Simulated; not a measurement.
# HfB2: one candidate structure, part 2 of 2

Aim: relax HfB2 from this start, cadmium iodide type (P-3m1, No. 164), and see where it ends.

DFT PBE, scalar-relativistic, plane waves, PAW. Earlier steps stand in the parts before.

## (4) A loose first relaxation (candidate A)

Contents of input.yaml:

```yaml
crystal:
  lattice:
    - [3.1465460844, 0.0, 0.0]
    - [-1.5732730422, 2.7249888433, 0.0]
    - [0.0, 0.0, 3.4876242577]
  atoms:
    - { symbol: Hf, position: [0.0, 0.0, 0.0] }
    - { symbol: B, position: [0.3333333333, 0.6666666667, 0.5] }
    - { symbol: B, position: [0.6666666667, 0.3333333333, 0.5] }
basis:
  ecutwfc: 420
kpoints:
  mp_grid: { grid: [6, 6, 6] }
hamiltonian:
  xc: pbe
scf:
  occupations: { method: gaussian, width: 0.1 }
  lower_state_search: "off"
output:
  forces: true
  stress: true
  eigenvalues: true
relax:
  adjacent_minimum: "off"
  f_tol: 0.04
  max_steps: 70
  cell: { stress_tol: 0.4 }
```

Launch:

```bash
$ dft run input.yaml --threads 1 --pin off --max-ram 2560MiB --backend cpu --events-out ev --progress --plain --runs-dir out
```

The log of the run (excerpt; [...] marks lines left out):

```text
Warning: RAYON_NUM_THREADS=1 ignored (pool sized by the plan → 1); use --threads N
[...]
Pseudopotentials: kind: paw
Pseudopotential: Hf, paw, valence charge 26, recommended cutoff 420 eV (normal), Hf.paw
Pseudopotential: B, paw, valence charge 3, recommended cutoff 420 eV (normal), B.paw
Functional definition: PBE
[...]
Crystal: 3 atoms, lattice volume = 29.904 Å³
Basis set: ecut = 420 eV, 563 PW (Γ), exchange–correlation on 48×48×48 points (8 copies of the dense FFT grid, shifted against one another)
Bands: 20, of which v1, the nominal top of the filled ones, is band 16 counted from 1 (15 counted from 0)
Symmetry: 24 space group operations
Space group: P6/mmm (ITA 191), of the structure as read, at distance tolerance 3.1e-5 Å
k-points: 28 of 216
[...]
SCF iter   1: F=—  HF=-16036.161258 eV  |F-HF|=—  |Δ(HF+E_count)|=         —  Δρ=2.74e-3  dr2=3.45e-3  ethr=1.77e-3  ⟨swp⟩=4.2  Hψ=2193  notcnv=0
[...]
  P = ⅓ Tr σ = 0.0870 GPa (0.870 kbar)
--- Band table (eV; the first three rows and the last of 28) ---
  k-point 0: bands = ["-41.3889", "-10.2662", "-9.7762", "-9.7762", "6.6784", "8.6291", "8.6611", "8.6611", "8.6641", "8.6692", "8.6692", "8.7708", "17.4367", "17.4538", "17.4538", "17.7038", "24.3717", "24.3717", "25.0661", "25.0661"]
[...]
--- Relaxed structure (3 steps of the walk, 3 accepted, 1 SCFs on fresh bases) ---
  F+E_penalty+E_count = -16036.16094205 eV   max|allowed force component| = 2.005e-16 eV/Å   (the final SCF, on the basis selected at the relaxed cell)
  cell:  # Å, volume = 29.8752 Å³
    - [3.152061149054243, 2.0825421543065543e-33, 1.5727813966348275e-19]
    - [-1.5760305745271215, 2.7297650293629427, -7.863906983174053e-20]
    - [1.743267190055327e-19, 1.0820085053452673e-33, 3.4720902001053977]
  atoms:
    - { symbol: Hf, position: [4.7220930735352366e-35, 1.963239377753752e-35, -3.067879453621943e-36] }
    - { symbol: B, position: [0.33333333333333326, 0.6666666666666665, 0.5] }
    - { symbol: B, position: [0.6666666666666666, 0.33333333333333326, 0.5] }
```

It took 11 s on 1 thread of an x86-64 CPU, shared host; peak memory 0.34 GiB.

Step by step:

```csv
step,energy from step 1 (eV/cell),largest force component (eV/Å),pressure (GPa),volume (Å³)
1,0.0000,0.0000,-0.01,29.90
2,-0.0006,0.0000,0.50,29.82
3,-0.0009,0.0000,0.09,29.88
4,-0.0008,0.0000,0.09,29.88
```

Step 1 is the start. Step 4 repeats the geometry before it on a plane-wave basis chosen anew for that cell, so its energy need not be comparable with the rows above.

|  | before | after | change |
| --- | --- | --- | --- |
| a (Å) | 3.147 | 3.152 | +0.2 % |
| b (Å) | 3.147 | 3.152 | +0.2 % |
| c (Å) | 3.488 | 3.472 | -0.4 % |
| volume (Å³/atom) | 9.97 | 9.96 | -0.1 % |
| shortest distance (Å) | 1.817 | 1.820 | +0.2 % |
| space group (0.01 Å) | P6/mmm | P6/mmm | same |

The run keeps the 24 symmetry operations of the start, so it could not have lowered the symmetry.

## (5) Relaxing cell and atoms (candidate A)

Contents of input.yaml:

```yaml
crystal:
  lattice:
    - [3.1520611491, 0.0, 0.0]
    - [-1.5760305745, 2.7297650294, 0.0]
    - [0.0, 0.0, 3.4720902001]
  atoms:
    - { symbol: Hf, position: [0.0, 0.0, 0.0] }
    - { symbol: B, position: [0.3333333333, 0.6666666667, 0.5] }
    - { symbol: B, position: [0.6666666667, 0.3333333333, 0.5] }
basis:
  ecutwfc: 420
kpoints:
  mp_grid: { grid: [18, 18, 14] }
hamiltonian:
  xc: pbe
scf:
  occupations: { method: gaussian, width: 0.1 }
output:
  forces: true
  stress: true
  eigenvalues: true
relax:
  adjacent_minimum: "off"
  f_tol: 0.01
  max_steps: 80
  cell: { stress_tol: 0.05 }
```

Launch:

```bash
$ dft run input.yaml --threads 1 --pin off --max-ram 2560MiB --backend cpu --events-out ev --progress --plain --runs-dir out
```

The log of the run (excerpt; [...] marks lines left out):

```text
Warning: RAYON_NUM_THREADS=1 ignored (pool sized by the plan → 1); use --threads N
[...]
Pseudopotentials: kind: paw
Pseudopotential: Hf, paw, valence charge 26, recommended cutoff 420 eV (normal), Hf.paw
Pseudopotential: B, paw, valence charge 3, recommended cutoff 420 eV (normal), B.paw
Functional definition: PBE
[...]
Crystal: 3 atoms, lattice volume = 29.875 Å³
Basis set: ecut = 420 eV, 563 PW (Γ), exchange–correlation on 48×48×48 points (8 copies of the dense FFT grid, shifted against one another)
Bands: 20, of which v1, the nominal top of the filled ones, is band 16 counted from 1 (15 counted from 0)
Symmetry: 24 space group operations
Space group: P6/mmm (ITA 191), of the structure as read, at distance tolerance 3.1e-5 Å
k-points: 296 of 4536
[...]
SCF iter   1: F=—  HF=-16036.214391 eV  |F-HF|=—  |Δ(HF+E_count)|=         —  Δρ=1.87e-3  dr2=1.65e-3  ethr=1.77e-3  ⟨swp⟩=4.0  Hψ=22910  notcnv=0
[...]
        0.000000      -0.003987       0.000000
        0.000000       0.000000       0.004467
  P = ⅓ Tr σ = -0.0012 GPa (-0.012 kbar)
--- Band table (eV; the first three rows and the last of 296) ---
  k-point 0: bands = ["-41.4013", "-10.2672", "-9.7887", "-9.7887", "6.6801", "8.6220", "8.6439", "8.6540", "8.6540", "8.6580", "8.6580", "8.7518", "17.4055", "17.4954", "17.4954", "17.6604", "24.3784", "24.3784", "25.0098", "25.0098"]
[...]
--- Relaxed structure (4 steps of the walk, 4 accepted, 1 SCFs on fresh bases) ---
  F+E_penalty+E_count = -16036.21457053 eV   max|allowed force component| = 3.084e-16 eV/Å   (the final SCF, on the basis selected at the relaxed cell)
  cell:  # Å, volume = 29.8730 Å³
    - [3.146076086860058, -2.8812657120705673e-11, 0.0]
    - [-1.5730380434050766, 2.724581813473955, 0.0]
    - [0.0, 0.0, 3.485061020762579]
  atoms:
    - { symbol: Hf, position: [-1.4707958308313788e-35, -5.487452202529136e-35, 0.0] }
    - { symbol: B, position: [0.33333333333333337, 0.6666666666666667, 0.49999999999999994] }
    - { symbol: B, position: [0.6666666666666667, 0.33333333333333337, 0.49999999999999994] }
```

It took 1.7 min on 1 thread of an x86-64 CPU, shared host; peak memory 0.48 GiB.

The steps of the relaxation:

| step | energy from step 1 (eV/cell) | largest force component (eV/Å) | pressure (GPa) | volume (Å³) |
| --- | --- | --- | --- | --- |
| 1 | 0.0000 | 0.0000 | -0.13 | 29.88 |
| 2 | -0.0004 | 0.0000 | -0.40 | 29.93 |
| 3 | -0.0007 | 0.0000 | -0.10 | 29.88 |
| 4 | -0.0007 | 0.0000 | 0.00 | 29.87 |
| 5 | -0.0007 | 0.0000 | 0.00 | 29.87 |

Step 1 is the start. Step 5 repeats the geometry before it on a plane-wave basis chosen anew for that cell, so its energy need not be comparable with the rows above.

|  | before | after | change |
| --- | --- | --- | --- |
| a (Å) | 3.152 | 3.146 | -0.2 % |
| b (Å) | 3.152 | 3.146 | -0.2 % |
| c (Å) | 3.472 | 3.485 | +0.4 % |
| volume (Å³/atom) | 9.96 | 9.96 | 0.0 % |
| shortest distance (Å) | 1.820 | 1.816 | -0.2 % |
| space group (0.01 Å) | P6/mmm | P6/mmm | same |

Forces and stress were held to the start's 24 operations: a distortion of lower symmetry was not tested.

## (6) What came out

This closing draws on all 2 parts. Changes of volume or cell count from the first structure of part 1.

Formation energies count from the elements, computed with the same settings in runs not shown here.

Rows marked E are candidates relaxed earlier by the same steps.

| candidate | start | space group at the end | atoms | volume (Å³/atom) | energy above the lowest (meV/atom) | gap on the mesh (eV) | formation energy (eV/atom) |
| --- | --- | --- | --- | --- | --- | --- | --- |
| A | cadmium iodide type (P-3m1, No. 164) | P6/mmm | 3 | 9.96 | 0.0 | 0.00 | -1.008 |
| E1 | structure listed in a database for this formula (P6/mmm, No. 191) | P6/mmm | 3 | 9.96 | 0.0 | 0.00 | -1.008 |
| E2 | rutile type (P4_2/mnm, No. 136) | P4_2/mnm | 6 | 14.31 | 1467.6 | 0.00 | +0.460 |

What this shows: A and E1 end within 0.1 meV/atom of each other in the same space group, most likely the same structure. Other structures, not tried here, may lie lower. Candidate A ended in another space group than at the start: P-3m1 to P6/mmm. With -1.01 eV/atom the lowest lies under the elements, which doesn't yet make it stable against other compounds of them. The runs treat Hf without spin-orbit coupling.
